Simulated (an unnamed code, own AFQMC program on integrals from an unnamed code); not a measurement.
# GeH₂O (singlet): quantum Monte Carlo beside coupled cluster at distance Ge1–O2 = 3.867 Å, cc-pVDZ, part 2 of 2

unnamed code, Gaussian basis, and an in-house AFQMC program on its integrals; all values are calculated; cc-pVDZ, frozen cores. Earlier steps stand in the parts before.

### 13 CCSDT(Q) on UHF

Input file in.yaml:

```yaml
crystal:
  periodic: [false, false, false]
  atoms:
    - {symbol: Ge, position_ang: [0.000000, -0.087878, 0.723382]}
    - {symbol: O, position_ang: [0.000000, 0.337241, -3.120179]}
    - {symbol: H, position_ang: [0.000000, 1.493049, 0.963796]}
    - {symbol: H, position_ang: [0.000000, -0.513059, -3.568611]}
basis:
  gaussian: {orbitals: cc-pVDZ}
magnetization: {spin_polarized: true, initial_magnetization: 0}
correlation: {method: ccsdt_q, electrons: outside_noble_gas}
```

Command:

```sh
$ dft run in.yaml --threads 1 --pin off --events-out ev --progress --plain --max-ram 1382MiB
```

Standard output, cut to the lines that bear on the results:

```text
Functional definition: HF
  name "HF"
  cite "Fock, Z. Phys. 61, 126 (1930) doi:10.1007/BF01340294"
  parent pbe
[...]
902 factors; integrals over basis functions are off by at most 1.5e-7 eV
[...]
mean field -58538.76537557 eV, -2151.2599485519 hartree, gradient 1.5e-6 eV, S^2 1.015893; 29 other end points of the search recorded, 0 dependent functions left out
determinant -58538.76537557 eV, -2151.2599485519 hartree, with singles and doubles -58545.46432334 eV, -2151.5061303417 hartree
determinant -58538.71536144 eV, -2151.2581105667 hartree, with singles and doubles -58545.41067807 eV, -2151.5041589142 hartree
determinant -58538.69142131 eV, -2151.2572307831 hartree, with singles and doubles -58545.40261642 eV, -2151.5038626544 hartree
determinant -58538.64995864 eV, -2151.2557070578 hartree, with singles and doubles -58545.35457916 eV, -2151.5020973174 hartree
[...]
determinant -58538.71536144 eV, -2151.2581105667 hartree, with singles and doubles -58545.41070609 eV, -2151.5041599442 hartree
determinant -58538.69142131 eV, -2151.2572307831 hartree, with singles and doubles -58545.40360198 eV, -2151.5038988727 hartree
determinant -58538.64995864 eV, -2151.2557070578 hartree, with singles and doubles -58545.35462951 eV, -2151.5020991679 hartree
15 core orbitals not correlated: weight in the atoms' cores, before any rotation towards them, 1.000 or more for the frozen orbitals, at most 0.000 for the correlated occupied ones
reference -58538.76537557 eV, -2151.2599485519 hartree; 6, 6 occupied and 30, 30 virtual orbitals, 902 factors
second order -5.71402246 eV of doubles, -0.00000000 eV of singles
cycle   1  -6.40277505 eV  change   -6.9e-1 eV  update   6.8e-2
[...]
cycle 115  -6.80627690 eV  change    2.2e-7 eV  update   1.1e-6
perturbative correction -0.01003751 eV, -0.0003688718 hartree
Total energy: -58545.58168998 eV, -2151.5104434862 hartree
```

Wall time 1.7 min (1 thread of Intel Xeon 6975P-C (Granite Rapids), shared host); peak memory 0.39 GiB.

From the report: ⟨S²⟩ of the determinant 1.016 (pure singlet: 0.00); correlation -6.8163 eV; T1 0.012; largest double amplitude 0.11. The determinant is far from a pure spin state, so its energy mixes those of several spin states (harmless only where they are near-degenerate, as at dissociation).

### 14 Phaseless AFQMC, CISD trial on UHF

It reads the integrals that the CCSD(T) run on this determinant wrote.

Command:

```sh
$ afqmc ham --method phaseless --trial cisd --walkers 60 --populations 1 --least-time 40 --time-step 0.005 --steps-per-block 50 --equilibration-blocks 40 --max-blocks 300 --target-error 0.00084 --factor-cut 1e-05 --start spin_pure --seed 8996 --release-times 0.24,0.51,0.99,1.62,2.4 --release-step 0.03 --release-every 4 --taylor-order 6
```

Standard output:

```text
orbitals 36  electrons 6 6  factors 246 of 550
reference energy -2151.25994708 Eh
CCSD correlation -0.24619368 Eh in 19 cycles, weight of the determinant in the CISD state 0.8942
energy of the start -2151.503364 Eh
 block  time / (1/Eh)  mean weight  energy / Eh
     1     0.250  0.9988  -2151.501314
     2     0.500  1.0000  -2151.503413
     3     0.750  1.0001  -2151.506059
     4     1.000  1.0009  -2151.506324
     5     1.250  1.0010  -2151.511370
     6     1.500  0.9994  -2151.511786
     7     1.750  0.9996  -2151.505592
     8     2.000  0.9975  -2151.510807
     9     2.250  1.0004  -2151.509625
    10     2.500  1.0005  -2151.509774
    11     2.750  0.9989  -2151.509704
    16     4.000  0.9980  -2151.509382
    21     5.250  0.9972  -2151.506348
    26     6.500  1.0016  -2151.506705
    31     7.750  0.9990  -2151.516318
    36     9.000  0.9989  -2151.509780
    41    10.250  1.0015  -2151.509363
    46    11.500  1.0028  -2151.507296
    51    12.750  1.0002  -2151.512822
    56    14.000  1.0008  -2151.514655
    61    15.250  0.9979  -2151.512586
    66    16.500  1.0015  -2151.514076
    71    17.750  0.9967  -2151.507430
    76    19.000  1.0004  -2151.502245
    81    20.250  1.0010  -2151.509223
    86    21.500  1.0024  -2151.509765
    91    22.750  1.0003  -2151.507131
    96    24.000  1.0036  -2151.513966
   101    25.250  0.9979  -2151.507661
   106    26.500  1.0019  -2151.513829
   111    27.750  1.0020  -2151.515285
   116    29.000  0.9989  -2151.516679
   121    30.250  0.9979  -2151.512794
   126    31.500  0.9989  -2151.506172
   131    32.750  1.0044  -2151.511647
   136    34.000  0.9980  -2151.512780
   141    35.250  1.0020  -2151.510045
   146    36.500  1.0036  -2151.514236
   151    37.750  1.0016  -2151.507791
   156    39.000  0.9977  -2151.508948
   161    40.250  1.0016  -2151.507359
   166    41.500  0.9989  -2151.519201
   171    42.750  1.0008  -2151.511176
   176    44.000  0.9995  -2151.506603
   181    45.250  0.9980  -2151.503069
   186    46.500  0.9962  -2151.519203
   191    47.750  1.0030  -2151.508417
   196    49.000  0.9995  -2151.510992
blocks merged  error / Eh  count
     1  0.000388  160
     2  0.000446  80
     4  0.000502  40
     8  0.000554  20
    16  0.000581  10
released: time / (1/Eh)  energy / Eh  error  mean overlap
  0.24  -2151.510179  0.000611  1.0136
  0.51  -2151.510334  0.000711  1.0234
  0.99  -2151.511464  0.000857  1.0408
  1.62  -2151.511119  0.001016  1.0323
  2.40  -2151.511734  0.001803  1.0220
energy -2151.509396 +/- 0.000554 Eh
```

Energy -58545.5532 ± 0.0151 eV. Caveats: constraint bias not in the error.

### 15 Phaseless AFQMC, single-determinant trial on UHF

It reads the integrals that the CCSD(T) run on this determinant wrote.

Command:

```sh
$ afqmc ham --method phaseless --trial hf --walkers 120 --populations 1 --least-time 40 --time-step 0.005 --steps-per-block 20 --equilibration-blocks 160 --max-blocks 600 --target-error 0.00252 --factor-cut 1e-05 --start spin_pure --seed 2722 --taylor-order 6
```

Standard output:

```text
orbitals 36  electrons 6 6  factors 246 of 550
reference energy -2151.25994708 Eh
CCSD correlation -0.24619368 Eh in 19 cycles, weight of the determinant in the CISD state 0.8942
energy of the start -2151.260364 Eh
 block  time / (1/Eh)  mean weight  energy / Eh
     1     0.100  1.0017  -2151.340390
     2     0.200  1.0025  -2151.380899
     3     0.300  1.0008  -2151.421004
     4     0.400  1.0048  -2151.435991
     5     0.500  1.0010  -2151.445380
     6     0.600  0.9993  -2151.462739
     7     0.700  1.0000  -2151.475753
     8     0.800  1.0005  -2151.482419
     9     0.900  1.0009  -2151.479935
    10     1.000  1.0002  -2151.477114
    15     1.500  0.9999  -2151.480424
    29     2.900  1.0012  -2151.519658
    43     4.300  0.9988  -2151.507929
    57     5.700  1.0015  -2151.526518
    71     7.100  1.0018  -2151.521944
    85     8.500  1.0014  -2151.494199
    99     9.900  1.0023  -2151.539500
   113    11.300  0.9993  -2151.521684
   127    12.700  0.9992  -2151.515482
   141    14.100  1.0000  -2151.523276
   155    15.500  0.9955  -2151.562037
   169    16.900  0.9973  -2151.552463
   183    18.300  1.0008  -2151.484653
   197    19.700  0.9999  -2151.483277
   211    21.100  0.9981  -2151.500027
   225    22.500  1.0013  -2151.511535
   239    23.900  1.0018  -2151.495529
   253    25.300  1.0001  -2151.508202
   267    26.700  0.9993  -2151.502798
   281    28.100  0.9970  -2151.501386
   295    29.500  1.0016  -2151.562727
   309    30.900  1.0019  -2151.521251
   323    32.300  0.9996  -2151.527802
   337    33.700  0.9979  -2151.481274
   351    35.100  1.0020  -2151.512262
   365    36.500  1.0008  -2151.503381
   379    37.900  0.9983  -2151.491006
   393    39.300  0.9979  -2151.533940
   407    40.700  0.9993  -2151.527897
   421    42.100  0.9981  -2151.498260
   435    43.500  1.0003  -2151.525855
   449    44.900  1.0003  -2151.532694
   463    46.300  1.0006  -2151.473895
   477    47.700  1.0012  -2151.469710
   491    49.100  0.9985  -2151.470678
   505    50.500  0.9991  -2151.509750
   519    51.900  1.0008  -2151.512082
   533    53.300  1.0002  -2151.483907
   547    54.700  1.0003  -2151.511885
blocks merged  error / Eh  count
     1  0.000964  400
     2  0.001253  200
     4  0.001581  100
     8  0.001948  50
    16  0.002131  25
    32  0.002029  12
energy -2151.510249 +/- 0.002131 Eh
```

Energy -58545.5764 ± 0.0580 eV. Caveats: constraint bias not in the error.

### 16 All levels side by side

On the RHF determinant, counted from CCSDT(Q) (a yardstick, not exact):

| level | energy (eV) | from CCSDT(Q) (kcal/mol) | statistical error (kcal/mol) |
| --- | --- | --- | --- |
| HF | -58534.9653 | +246.39 |  |
| MP2 | -58543.6626 | +45.83 |  |
| CCSD | -58544.6834 | +22.29 |  |
| CCSD(T) | -58546.3831 | -16.91 |  |
| CCSDT(Q) | -58545.6498 | 0.00 |  |
| Phaseless AFQMC, single-determinant trial, step 0.005, 120 walkers | -58544.1599 | +34.36 | 1.68 |

On the UHF determinant, counted from CCSDT(Q) (a yardstick, not exact):

| level | energy (eV) | from CCSDT(Q) (kcal/mol) | statistical error (kcal/mol) |
| --- | --- | --- | --- |
| HF | -58538.7653 | +157.19 |  |
| MP2 | -58544.4793 | +25.42 |  |
| CCSD | -58545.4646 | +2.70 |  |
| CCSD(T) | -58545.5514 | +0.70 |  |
| CCSDT(Q) | -58545.5817 | 0.00 |  |
| Phaseless AFQMC, CISD trial, step 0.005, 60 walkers | -58545.5532 | +0.66 | 0.35 |
| Phaseless AFQMC, single-determinant trial, step 0.005, 120 walkers | -58545.5764 | +0.12 | 1.34 |

The functionals' totals stand on their own zeros and serve differences with other points: PBE -58581.728 eV; r2SCAN -58591.081 eV; PBE0 -58583.108 eV; B3LYP -58593.904 eV; wB97M-V -58588.538 eV; B2PLYP -58579.373 eV.

### 17 Outcome

This closing draws on all 2 parts.

| quantity | value |
| --- | --- |
| CCSD(T) on RHF from CCSDT(Q) | -16.91 kcal/mol |
| Phaseless AFQMC, single-determinant trial on RHF from CCSDT(Q) | +34.36 ± 1.68 kcal/mol |
| CCSD(T) on UHF from CCSDT(Q) | +0.70 kcal/mol |
| Phaseless AFQMC, CISD trial on UHF from CCSDT(Q) | +0.66 ± 0.35 kcal/mol |
| Phaseless AFQMC, single-determinant trial on UHF from CCSDT(Q) | +0.12 ± 1.34 kcal/mol |

What this shows: On UHF the phaseless walk with the CISD trial lies +0.66 kcal/mol from CCSDT(Q), within three error bars. Error bars are statistical and leave out the constraint, the time step and what remains of the start.
